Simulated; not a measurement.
# ZrTiGe4: what a guessed cell relaxes into

Aim: relax a trial structure of ZrTiGe4 and see where it ends.

Computed with an electronic-structure code (DFT PBE, scalar-relativistic, plane waves, PAW, unless a step's input says otherwise).

### Step 1. The starting structure

Symmetry: F222, No. 22, orthorhombic system. The conventional cell has a = 5.252 Å, b = 9.009 Å, c = 9.156 Å, α = 90.00°, β = 90.00°, γ = 90.00°. Around Zr (site symmetry 222) lie 10 Ge at 2.74 to 3.03 Å. Around Ti (site symmetry 222) lie 10 Ge at 2.74 to 3.03 Å. Ge (site symmetry 2) is surrounded by 2 Ti at 2.74 Å and 5 Ge at 2.75 to 3.02 Å and 3 Zr at 3.00 to 3.03 Å. Around Ge (site symmetry 2) lie 2 Zr at 2.74 Å and 5 Ge at 2.75 to 3.02 Å and 3 Ti at 3.00 to 3.03 Å.

Structure file:

```cif
data_structure
_symmetry_space_group_name_H-M 'F222'
_symmetry_Int_Tables_number 22
_cell_length_a 5.2524
_cell_length_b 9.0088
_cell_length_c 9.1565
_cell_angle_alpha 90.000
_cell_angle_beta 90.000
_cell_angle_gamma 90.000
_cell_volume 433.27
loop_
_atom_site_label
_atom_site_type_symbol
_atom_site_symmetry_multiplicity
_atom_site_Wyckoff_symbol
_atom_site_fract_x
_atom_site_fract_y
_atom_site_fract_z
_atom_site_occupancy
Zr1 Zr 4 d 0.75000 0.25000 0.25000 1
Ti1 Ti 4 b 0.50000 0.00000 0.00000 1
Ge1 Ge 8 i 0.75000 0.58263 0.25000 1
Ge2 Ge 8 f 0.50000 0.66737 0.00000 1
```

The start is an ordering of an alloy on its end members' structure types: elements ordered on the sites of the TiGe2 type, Ti/Zr on Ti (F222, No. 22).

### Step 2. The guess as it stands, on a coarse mesh

The input, input.yaml:

```yaml
crystal:
  lattice:
    - [0.0, 4.5044224, 4.57824802]
    - [2.62619662, 0.0, 4.57824802]
    - [2.62619662, 4.5044224, 0.0]
  atoms:
    - { symbol: Zr, position: [0.75, 0.75, 0.75] }
    - { symbol: Ti, position: [0.5, 0.5, 0.5] }
    - { symbol: Ge, position: [0.08262796, 0.41737204, 0.08262796] }
    - { symbol: Ge, position: [0.16737204, 0.83262796, 0.16737204] }
    - { symbol: Ge, position: [0.83262796, 0.16737204, 0.83262796] }
    - { symbol: Ge, position: [0.41737204, 0.08262796, 0.41737204] }
basis:
  ecutwfc: 420
kpoints:
  mp_grid: { grid: [4, 4, 4] }
hamiltonian:
  xc: pbe
scf:
  occupations: { method: gaussian, width: 0.1 }
  lower_state_search: "off"
output:
  forces: true
  stress: true
  eigenvalues: true
```

Launch:

```sh
dft run input.yaml --threads 1 --pin off --max-ram 2560MiB --backend cpu --events-out ev --progress --plain --runs-dir out
```

The program printed (excerpt; [...] marks lines left out):

```text
[...]
SCF converged after 6 iterations
Free energy (F): -23866.246283 eV
[...]
E sigma→0 (E₀):  -23866.244141 eV
Entropy (-TS):   -0.004285 eV (-0.714 meV/atom)
Fermi energy:    12.906144 eV
[...]
--- Forces (eV/Å), atoms counted from 1 ---
  atom   1  Zr     0.00000000     0.00000000     0.00000000
  atom   2  Ti     0.00000000     0.00000000     0.00000000
  atom   3  Ge     0.00000000    -0.04399335     0.00000000
  atom   4  Ge     0.00000000    -0.09334471     0.00000000
  atom   5  Ge     0.00000000     0.09334471     0.00000000
  atom   6  Ge     0.00000000     0.04399335     0.00000000
[...]
--- Stress (GPa, compression-positive) ---
       -3.941475       0.000000       0.000000
        0.000000      -3.434265       0.000000
        0.000000       0.000000      -5.331351
  P = ⅓ Tr σ = -4.2357 GPa (-42.357 kbar)
--- Band table (eV; the first three rows and the last of 18) ---
[...]
```

Wall time 10 s (1 thread of Intel Xeon at 2.70GHz, shared host); peak memory 0.42 GiB.

Read-out: pressure -4.2 GPa, largest force 0.09 eV/Å, gap on this mesh none (metal). A guess like this is first relaxed loosely on the coarse mesh.

### Step 3. Rough relaxation on the coarse mesh

Edit input.yaml of step 2 so:

```diff
@@ -25 +25,6 @@
   eigenvalues: true
+relax:
+  adjacent_minimum: "off"
+  f_tol: 0.04
+  max_steps: 70
+  cell: { stress_tol: 0.4 }
```

Launch:

```sh
dft run input.yaml --threads 1 --pin off --max-ram 2560MiB --backend cpu --events-out ev --progress --plain --runs-dir out
```

The program printed:

```text
Warning: RAYON_NUM_THREADS=1 ignored (pool sized by the plan → 1); use --threads N
Engine: dft, x86_64-unknown-linux-gnu
Pseudopotentials: kind: paw
Pseudopotential: Zr, paw, valence charge 12, recommended cutoff 420 eV (normal), Zr.paw
Pseudopotential: Ti, paw, valence charge 12, recommended cutoff 420 eV (normal), Ti.paw
Pseudopotential: Ge, paw, valence charge 14, recommended cutoff 420 eV (normal), Ge.paw
Functional definition: PBE
  parameter kappa = 0.804
  parameter beta = 0.06672455060314922
  exchange = pbe_x(kappa = kappa, mu = beta*pi^2/3)
  correlation = pbe_c(beta = beta)
Crystal: 6 atoms, lattice volume = 108.317 Å³
Basis set: ecut = 420 eV, 2133 PW (Γ), exchange–correlation on 90×72×72 points (8 copies of the dense FFT grid, shifted against one another)
Bands: 48, of which v1, the nominal top of the filled ones, is band 40 counted from 1 (39 counted from 0)
Symmetry: 4 space group operations
Space group: F222 (ITA 22), of the structure as read, at distance tolerance 4.8e-5 Å
k-points: 18 of 64 (time reversal used)
Non-local potential: Zr, projectors of the file, l = 0: 3, l = 1: 2, l = 2: 2, l = 3: 2
Non-local potential: Ti, projectors of the file, l = 0: 3, l = 1: 2, l = 2: 3, l = 3: 1
Non-local potential: Ge, projectors of the file, l = 0: 2, l = 1: 2, l = 2: 3, l = 3: 1
PAW form: soft (Blöchl's): semilocal exchange-correlation on the pseudo side does not see the compensation charge
PAW one-centre angular grid: Zr, 590 points (default); XC on 64 Gauss nodes
PAW one-centre angular grid: Ti, 590 points (default); XC on 64 Gauss nodes
PAW one-centre angular grid: Ge, 590 points (default); XC on 64 Gauss nodes
Initial density: superposition of atomic densities (neutral atoms: chi_scale 0, normalization atom), corrected by the library's trained network
Initial wavefunctions: pseudopotential atomic-orbital guess
Functional: x = pbe(κ = 0.804, μ = 0.2195149727645171), c = pbe(β = 0.06672455060314922)
SCF iter   1: F=—  HF=-23866.251396 eV  |F-HF|=—  |Δ(HF+E_count)|=         —  Δρ=5.81e-3  dr2=6.35e-2  ethr=1.77e-3  ⟨swp⟩=5.9  Hψ=3480  notcnv=0  defer=1
preconditioner: auto → Resta (q_TF=auto, 2.594 Å⁻¹)  ε∞=3.3  [insulator: Δε(μ)=0.174 eV  Ē_g=19.646 eV  σ=0.100 eV  W_gap=0.68  n_scr=34 (ndim 8)  ℏωp=29.9 eV  f_vac=0.000  D(μ)=0.85/eV (n_scr^D=0)  ε∞_Penn≈3.3]
SCF iter   2: F=—  HF=-23866.247048 eV  |F-HF|=—  |Δ(HF+E_count)|=   4.35e-3  Δρ=2.78e-3  dr2=1.41e-2  ethr=7.94e-5  ⟨swp⟩=1.0  Hψ=1008  notcnv=0  defer=1
SCF iter   3: F=—  HF=-23866.246299 eV  |F-HF|=—  |Δ(HF+E_count)|=   7.49e-4  Δρ=3.81e-4  dr2=1.28e-4  ethr=1.76e-5  ⟨swp⟩=1.9  Hψ=894  notcnv=0  defer=1
SCF iter   4: F=—  HF=-23866.246286 eV  |F-HF|=—  |Δ(HF+E_count)|=   1.39e-5  Δρ=1.38e-4  dr2=1.32e-5  ethr=1.59e-7  ⟨swp⟩=2.0  Hψ=1507  notcnv=0  defer=1
SCF iter   5: F=—  HF=-23866.246283 eV  |F-HF|=—  |Δ(HF+E_count)|=   2.89e-6  Δρ=4.14e-5  dr2=1.42e-6  ethr=1.65e-8  ⟨swp⟩=2.0  Hψ=1403  notcnv=0  defer=1
SCF iter   6: F=-23866.246283 eV  HF=-23866.246283 eV  |F-HF|=6.62e-10  |Δ(HF+E_count)|=   4.30e-7  Δρ=5.51e-6  dr2=1.89e-8  ethr=1.25e-10  ⟨swp⟩=7.1  Hψ=3710  notcnv=0
SCF 1 converged in 6 iterations: F = -23866.246283 eV  dr2 = 1.89e-8
relax step   1: F+E_penalty+E_count = -23866.24628307 eV  Δ(F+E_penalty+E_count) = +0.000e0 eV  max|allowed force component| = 9.334e-2 eV/Å  Δτ_max = 0.0000 Å  P = -4.236 GPa  Ω = 108.317 Å³  (6 SCF iters, dr2 threshold 1.00e-7 eV, accepted)
Crystal: 6 atoms, lattice volume = 98.170 Å³
Basis set: ecut = 420 eV, 1933 PW (Γ), exchange–correlation on 90×72×72 points (8 copies of the dense FFT grid, shifted against one another)
Initial density: handed on by an earlier stage of this run
Initial wavefunctions: those handed on with the density
iter 1 solved again at ethr=2.04e-4 eV; its pass at ethr=3.10e-3 eV (dr2=1.63e-1 eV) is discarded
SCF iter   1: F=—  HF=-23866.219417 eV  |F-HF|=—  |Δ(HF+E_count)|=         —  Δρ=7.84e-3  dr2=1.62e-1  ethr=2.04e-4  ⟨swp⟩=1.0  Hψ=3794  notcnv=0
preconditioner: auto → Resta (q_TF=auto, 2.637 Å⁻¹)  ε∞=3.5  [insulator: Δε(μ)=0.126 eV  Ē_g=19.884 eV  σ=0.100 eV  W_gap=0.54  n_scr=34 (ndim 8)  ℏωp=31.4 eV  f_vac=0.000  D(μ)=1.20/eV (n_scr^D=4)  ε∞_Penn≈3.5]
SCF iter   2: F=—  HF=-23866.187190 eV  |F-HF|=—  |Δ(HF+E_count)|=   3.22e-2  Δρ=3.27e-3  dr2=2.39e-2  ethr=2.03e-4  ⟨swp⟩=2.1  Hψ=1100  notcnv=0
SCF iter   3: F=—  HF=-23866.181597 eV  |F-HF|=—  |Δ(HF+E_count)|=   5.59e-3  Δρ=7.32e-4  dr2=6.47e-4  ethr=2.99e-5  ⟨swp⟩=2.0  Hψ=1046  notcnv=0
SCF iter   4: F=—  HF=-23866.181402 eV  |F-HF|=—  |Δ(HF+E_count)|=   1.94e-4  Δρ=2.52e-4  dr2=5.44e-5  ethr=8.08e-7  ⟨swp⟩=2.0  Hψ=1442  notcnv=0
SCF iter   5: F=—  HF=-23866.181409 eV  |F-HF|=—  |Δ(HF+E_count)|=   6.32e-6  Δρ=6.31e-5  dr2=2.90e-6  ethr=6.81e-8  ⟨swp⟩=2.0  Hψ=1568  notcnv=0
SCF iter   6: F=-23866.181409 eV  HF=-23866.181410 eV  |F-HF|=9.37e-9  |Δ(HF+E_count)|=   7.94e-7  Δρ=8.57e-6  dr2=6.80e-8  ethr=7.50e-10  ⟨swp⟩=5.8  Hψ=3201  notcnv=0
SCF 2 converged in 6 iterations: F = -23866.181409 eV  dr2 = 6.80e-8
relax step   2: F+E_penalty+E_count = -23866.18140949 eV  Δ(F+E_penalty+E_count) = +6.487e-2 eV  max|allowed force component| = 2.671e-1 eV/Å  Δτ_max = 0.0374 Å  P = +6.925 GPa  Ω = 98.170 Å³  energy of the carried Pulay correction = +2.068e-3 eV  (6 SCF iters, dr2 threshold 6.00e-7 eV, rejected (line search))
Crystal: 6 atoms, lattice volume = 104.310 Å³
Basis set: ecut = 420 eV, 2049 PW (Γ), exchange–correlation on 90×72×72 points (8 copies of the dense FFT grid, shifted against one another)
iter 1 solved again at ethr=1.00e-4 eV; its pass at ethr=3.10e-3 eV (dr2=8.03e-2 eV) is discarded
SCF iter   1: F=—  HF=-23866.327831 eV  |F-HF|=—  |Δ(HF+E_count)|=         —  Δρ=5.44e-3  dr2=8.03e-2  ethr=1.00e-4  ⟨swp⟩=1.1  Hψ=4470  notcnv=0
preconditioner: auto → Resta (q_TF=auto, 2.610 Å⁻¹)  ε∞=3.3  [insulator: Δε(μ)=0.154 eV  Ē_g=19.946 eV  σ=0.100 eV  W_gap=0.65  n_scr=34 (ndim 8)  ℏωp=30.4 eV  f_vac=0.000  D(μ)=0.89/eV (n_scr^D=0)  ε∞_Penn≈3.3]
SCF iter   2: F=—  HF=-23866.312091 eV  |F-HF|=—  |Δ(HF+E_count)|=   1.57e-2  Δρ=2.21e-3  dr2=1.09e-2  ethr=1.00e-4  ⟨swp⟩=2.0  Hψ=986  notcnv=0
SCF iter   3: F=—  HF=-23866.309566 eV  |F-HF|=—  |Δ(HF+E_count)|=   2.52e-3  Δρ=5.83e-4  dr2=4.64e-4  ethr=1.36e-5  ⟨swp⟩=2.8  Hψ=1368  notcnv=0
SCF iter   4: F=—  HF=-23866.309421 eV  |F-HF|=—  |Δ(HF+E_count)|=   1.45e-4  Δρ=1.94e-4  dr2=4.20e-5  ethr=5.80e-7  ⟨swp⟩=2.0  Hψ=1441  notcnv=0
SCF iter   5: F=—  HF=-23866.309408 eV  |F-HF|=—  |Δ(HF+E_count)|=   1.35e-5  Δρ=4.89e-5  dr2=1.78e-6  ethr=5.24e-8  ⟨swp⟩=2.0  Hψ=1559  notcnv=0
SCF iter   6: F=—  HF=-23866.309408 eV  |F-HF|=—  |Δ(HF+E_count)|=   6.66e-7  Δρ=6.93e-6  dr2=4.10e-8  ethr=2.22e-9  ⟨swp⟩=2.9  Hψ=1579  notcnv=0
SCF iter   7: F=-23866.309408 eV  HF=-23866.309408 eV  |F-HF|=6.33e-10  |Δ(HF+E_count)|=   1.04e-8  Δρ=1.18e-6  dr2=1.23e-9  ethr=4.80e-12  ⟨swp⟩=5.1  Hψ=3418  notcnv=0
SCF 3 converged in 7 iterations: F = -23866.309408 eV  dr2 = 1.23e-9
relax step   3: F+E_penalty+E_count = -23866.30940822 eV  Δ(F+E_penalty+E_count) = -6.313e-2 eV  max|allowed force component| = 4.906e-2 eV/Å  Δτ_max = 0.0144 Å  P = -0.379 GPa  Ω = 104.310 Å³  energy of the carried Pulay correction = +7.928e-4 eV  (7 SCF iters, accepted)
Crystal: 6 atoms, lattice volume = 103.867 Å³
iter 1 solved again at ethr=4.96e-7 eV; its pass at ethr=3.10e-3 eV (dr2=3.97e-4 eV) is discarded
SCF iter   1: F=—  HF=-23866.310432 eV  |F-HF|=—  |Δ(HF+E_count)|=         —  Δρ=5.36e-4  dr2=4.15e-4  ethr=4.96e-7  ⟨swp⟩=2.2  Hψ=3668  notcnv=0
preconditioner: auto → Resta (q_TF=auto, 2.612 Å⁻¹)  ε∞=3.4  [insulator: Δε(μ)=0.154 eV  Ē_g=19.839 eV  σ=0.100 eV  W_gap=0.64  n_scr=34 (ndim 8)  ℏωp=30.5 eV  f_vac=0.000  D(μ)=0.91/eV (n_scr^D=0)  ε∞_Penn≈3.4]
SCF iter   2: F=—  HF=-23866.310346 eV  |F-HF|=—  |Δ(HF+E_count)|=   8.60e-5  Δρ=2.62e-4  dr2=7.23e-5  ethr=4.96e-7  ⟨swp⟩=2.0  Hψ=973  notcnv=0
SCF iter   3: F=—  HF=-23866.310331 eV  |F-HF|=—  |Δ(HF+E_count)|=   1.50e-5  Δρ=5.73e-5  dr2=2.61e-6  ethr=9.03e-8  ⟨swp⟩=3.0  Hψ=1572  notcnv=0
iter 4 did not close the SCF: its close was put off for the readings that it lacked (scf_convergence_deferred on its scf_iter line)
SCF iter   4: F=-23866.310330 eV  HF=-23866.310330 eV  |F-HF|=1.05e-7  |Δ(HF+E_count)|=   9.92e-7  Δρ=1.84e-5  dr2=2.54e-7  ethr=3.27e-9  ⟨swp⟩=2.0  Hψ=1441  notcnv=0
iter 5 did not close the SCF: its close was put off for the readings that it lacked (scf_convergence_deferred on its scf_iter line)
SCF iter   5: F=-23866.310330 eV  HF=-23866.310330 eV  |F-HF|=2.36e-9  |Δ(HF+E_count)|=   1.97e-8  Δρ=4.48e-6  dr2=1.58e-8  ethr=3.18e-10  ⟨swp⟩=2.0  Hψ=1433  notcnv=0
SCF iter   6: F=-23866.310330 eV  HF=-23866.310330 eV  |F-HF|=7.64e-11  |Δ(HF+E_count)|=   2.36e-9  Δρ=4.93e-7  dr2=1.69e-10  ethr=1.97e-11  ⟨swp⟩=1.3  Hψ=2513  notcnv=0
SCF 4 converged in 6 iterations: F = -23866.310330 eV  dr2 = 1.69e-10
relax step   4: F+E_penalty+E_count = -23866.31033018 eV  Δ(F+E_penalty+E_count) = -9.220e-4 eV  max|allowed force component| = 2.196e-2 eV/Å  Δτ_max = 0.0078 Å  P = +0.046 GPa  Ω = 103.867 Å³  energy of the carried Pulay correction = +8.823e-4 eV  (6 SCF iters, dr2 threshold 6.00e-7 eV, accepted)
Initial wavefunctions: pseudopotential atomic-orbital guess (no wavefunctions were taken with the density)
iter 1 solved again at ethr=6.90e-9 eV; its pass at ethr=3.10e-3 eV (dr2=5.52e-6 eV) is discarded
SCF iter   1: F=—  HF=-23866.309452 eV  |F-HF|=—  |Δ(HF+E_count)|=         —  Δρ=3.37e-5  dr2=1.96e-7  ethr=6.90e-9  ⟨swp⟩=3.1  Hψ=5808  notcnv=0
preconditioner: auto → Resta (q_TF=auto, 2.612 Å⁻¹)  ε∞=3.4  [insulator: Δε(μ)=0.152 eV  Ē_g=19.846 eV  σ=0.100 eV  W_gap=0.64  n_scr=34 (ndim 8)  ℏωp=30.5 eV  f_vac=0.000  D(μ)=0.92/eV (n_scr^D=0)  ε∞_Penn≈3.4]
SCF iter   2: F=—  HF=-23866.309447 eV  |F-HF|=—  |Δ(HF+E_count)|=   4.55e-6  Δρ=2.44e-5  dr2=2.19e-7  ethr=2.45e-10  ⟨swp⟩=2.0  Hψ=1578  notcnv=0
SCF iter   3: F=—  HF=-23866.309447 eV  |F-HF|=—  |Δ(HF+E_count)|=   1.27e-7  Δρ=8.33e-6  dr2=2.37e-8  ethr=2.45e-10  ⟨swp⟩=3.0  Hψ=1615  notcnv=0
iter 4 did not close the SCF: its close was put off for the readings that it lacked (scf_convergence_deferred on its scf_iter line)
SCF iter   4: F=-23866.309447 eV  HF=-23866.309447 eV  |F-HF|=2.18e-10  |Δ(HF+E_count)|=   3.34e-9  Δρ=8.74e-7  dr2=3.67e-10  ethr=2.96e-11  ⟨swp⟩=2.0  Hψ=1442  notcnv=0
iter 5 did not close the SCF: its close was put off for the readings that it lacked (scf_convergence_deferred on its scf_iter line)
SCF iter   5: F=-23866.309447 eV  HF=-23866.309447 eV  |F-HF|=1.82e-11  |Δ(HF+E_count)|=  3.60e-10  Δρ=1.83e-7  dr2=1.56e-11  ethr=1.00e-12  ⟨swp⟩=2.0  Hψ=1224  notcnv=0
SCF iter   6: F=-23866.309447 eV  HF=-23866.309447 eV  |F-HF|=7.28e-12  |Δ(HF+E_count)|=  3.27e-11  Δρ=2.83e-8  dr2=3.67e-13  ethr=1.00e-12  ⟨swp⟩=1.7  Hψ=1824  notcnv=0
SCF 5 converged in 6 iterations: F = -23866.309447 eV  dr2 = 3.67e-13
relax step   5: F+E_penalty+E_count = -23866.30944738 eV  Δ(F+E_penalty+E_count) = +8.828e-4 eV  max|allowed force component| = 2.196e-2 eV/Å  Δτ_max = 0.0000 Å  P = +0.048 GPa  Ω = 103.867 Å³  stress off target by 2.56e-1 GPa  SCF on the basis re-selected at this cell (its energy is not comparable with the rows above)  (6 SCF iters)
basis re-selected at this cell: Δ(F+E_penalty+E_count) = +8.828e-4 eV, ΔP = +0.002 GPa vs the last step (what re-selecting the basis moved, of the pressure what is left beyond the Pulay correction that the steps carried, after the strain that the cell walked since its last selection, with what the two solves' SCF thresholds leave and, on support functions, any second-order correction that the steps lacked; it is no measure of the basis error at this ecutwfc). This SCF's stress stands 2.56e-1 GPa from its target on what of the cell is left free (relax.cell.stress_tol is 4.00e-1 GPa) and its largest allowed force component is 2.20e-2 eV/Å (relax.f_tol is 4.00e-2 eV/Å): within both
SCF converged after 6 iterations
Free energy (F): -23866.309447 eV
Harris-Foulkes:  -23866.309447 eV  (|F-HF|=7.28e-12)
Internal energy: -23866.304842 eV  (E = F + TS)
E sigma→0 (E₀):  -23866.307144 eV
Entropy (-TS):   -0.004606 eV (-0.768 meV/atom)
Fermi energy:    13.560772 eV
--- Per-component energies (eV) ---
  E_band       = -564.975441
  E_kinetic    = 1054.819426
  E_local      = -9626.028502  (includes V_loc(G=0)·N_el)
  E_nonlocal   = 1758.912491
  E_hartree    = 4160.484399
  E_xc         = -565.327232
  E_vxc        = -576.715768  (∫ρ·V_xc dr)
  E_paw        = -12078.007787  (= ΣΔE_a)
  E_vpaw       = -1496.933379  (= ΣTr[D̂ρ^β])
  E_aug_tail   = 0.001517  (compensation charges beyond the density's cutoff)
  E_ewald      = -8571.159153
  E_smearing   = -0.004606  (= −TS)
  E_closure    = 0.000000  (closes the sum)
  Σ components = -23866.309447   (vs F -23866.309447, Δ=0.00e0)
--- Forces (eV/Å), atoms counted from 1 ---
  atom   1  Zr     0.00000000     0.00000000     0.00000000
  atom   2  Ti     0.00000000    -0.00000000     0.00000000
  atom   3  Ge     0.00000000     0.02196033     0.00000000
  atom   4  Ge    -0.00000000     0.00696619    -0.00000000
  atom   5  Ge     0.00000000    -0.00696619    -0.00000000
  atom   6  Ge     0.00000000    -0.02196033     0.00000000
  max |Σ_I F_I| component: 3.75e-16 eV/Å
--- Stress (GPa, compression-positive) ---
       -0.202903       0.000000       0.000000
        0.000000       0.255560       0.000000
        0.000000       0.000000       0.090637
  P = ⅓ Tr σ = 0.0478 GPa (0.478 kbar)
--- Band table (eV; the first three rows and the last of 18) ---
  k-point 0: bands = ["-43.3711", "-34.9345", "-19.6670", "-19.6401", "-19.6351", "-13.0989", "-13.0894", "-13.0646", "-10.9071", "-10.8880", "-10.8514", "-10.8483", "-10.8267", "-10.8123", "-10.8121", "-10.8116", "-10.8069", "-10.7933", "-10.7731", "-10.7598", "-10.7591", "-10.7541", "-10.7527", "-10.7431", "-10.7413", "-10.7382", "-10.7289", "-10.7028", "1.2263", "6.0225", "6.3030", "8.2358", "8.7595", "9.1334", "9.9829", "11.3882", "11.5531", "11.5681", "12.0546", "12.3051", "12.6134", "15.3156", "15.5440", "15.9207", "16.2515", "17.0346", "17.3132", "17.3318"]
  k-point 1: bands = ["-43.3711", "-34.9344", "-19.6677", "-19.6409", "-19.6350", "-13.1109", "-13.0927", "-13.0608", "-10.9059", "-10.8930", "-10.8585", "-10.8407", "-10.8298", "-10.8259", "-10.8121", "-10.8064", "-10.7974", "-10.7875", "-10.7751", "-10.7643", "-10.7574", "-10.7543", "-10.7527", "-10.7443", "-10.7393", "-10.7283", "-10.7275", "-10.7086", "1.7956", "5.4344", "5.6293", "7.1229", "9.2068", "9.7662", "10.5330", "10.9458", "11.6608", "12.1482", "12.3906", "12.5192", "13.1868", "14.7641", "15.4303", "15.6898", "16.1248", "16.2004", "16.8533", "17.3490"]
  k-point 2: bands = ["-43.3710", "-34.9342", "-19.6685", "-19.6416", "-19.6350", "-13.1224", "-13.0945", "-13.0587", "-10.8983", "-10.8910", "-10.8835", "-10.8508", "-10.8294", "-10.8238", "-10.8105", "-10.8037", "-10.7834", "-10.7811", "-10.7737", "-10.7680", "-10.7594", "-10.7531", "-10.7457", "-10.7423", "-10.7405", "-10.7364", "-10.7230", "-10.7095", "2.9336", "3.9962", "5.1913", "7.0140", "9.0748", "9.2221", "10.8901", "11.2948", "11.6470", "12.3469", "13.4432", "13.7416", "14.2464", "14.8368", "14.9745", "15.3780", "15.4714", "15.8997", "16.2255", "17.3578"]
  k-point 17: bands = ["-43.3710", "-34.9341", "-19.6683", "-19.6430", "-19.6344", "-13.1371", "-13.1037", "-13.0549", "-10.9013", "-10.8996", "-10.8640", "-10.8599", "-10.8160", "-10.8102", "-10.7901", "-10.7891", "-10.7866", "-10.7822", "-10.7793", "-10.7683", "-10.7495", "-10.7489", "-10.7482", "-10.7432", "-10.7402", "-10.7399", "-10.7313", "-10.7246", "2.9141", "3.0850", "7.1205", "7.2150", "8.9612", "9.0462", "10.6524", "10.8050", "11.8999", "12.0840", "12.5880", "12.7948", "14.3815", "14.4850", "16.0644", "16.1988", "16.3755", "16.3949", "16.5405", "16.5508"]
--- Relaxed structure (4 steps of the walk, 3 accepted, 1 SCFs on fresh bases) ---
  F+E_penalty+E_count = -23866.30944738 eV   max|allowed force component| = 2.196e-2 eV/Å   (the final SCF, on the basis selected at the relaxed cell)
  cell:  # Å, volume = 103.8675 Å³
    - [0.0, 4.441349064494987, 4.508471791410508]
    - [2.5936142852318005, 0.0, 4.508471791410508]
    - [2.5936142852318005, 4.441349064494987, 0.0]
  atoms:
    - { symbol: Zr, position: [0.75, 0.75, 0.7500000000000002] }
    - { symbol: Ti, position: [0.5, 0.49999999999999983, 0.5] }
    - { symbol: Ge, position: [0.08237719400663054, 0.41762280599336943, 0.0823771940066306] }
    - { symbol: Ge, position: [0.16490215697956817, 0.8350978430204317, 0.16490215697956828] }
    - { symbol: Ge, position: [0.8350978430204319, 0.16490215697956806, 0.8350978430204319] }
    - { symbol: Ge, position: [0.41762280599336954, 0.08237719400663043, 0.41762280599336954] }
```

Run time: 69 s. Hardware: 1 thread of Intel Xeon at 2.70GHz, shared host; peak memory 0.45 GiB.

Relaxation path:

```
step  E - E(step 1) (eV/cell)  largest force component (eV/Å)  pressure (GPa)  volume (Å³)
   1                   0.0000                          0.0933           -4.24       108.32
   2                   0.0649                          0.2671            6.92        98.17
   3                  -0.0631                          0.0491           -0.38       104.31
   4                  -0.0640                          0.0220            0.05       103.87
   5                  -0.0632                          0.0220            0.05       103.87
```

Step 1 is the start. Step 5 repeats the geometry before it on a plane-wave basis chosen anew for that cell, so its energy need not be comparable with the rows above. Step 2 was tried and not accepted.

Lengths and angles in the start's conventional setting:

|  | before | after | change |
| --- | --- | --- | --- |
| a (Å) | 5.252 | 5.187 | -1.2 % |
| b (Å) | 9.009 | 8.883 | -1.4 % |
| c (Å) | 9.156 | 9.017 | -1.5 % |
| volume (Å³/atom) | 18.05 | 17.31 | -4.1 % |
| shortest distance (Å) | 2.742 | 2.702 | -1.5 % |
| space group (0.01 Å) | F222 | F222 | same |

Forces and stress were held to the start's 4 operations: a distortion of lower symmetry was not tested.

(Continued in part 2 of 4.)
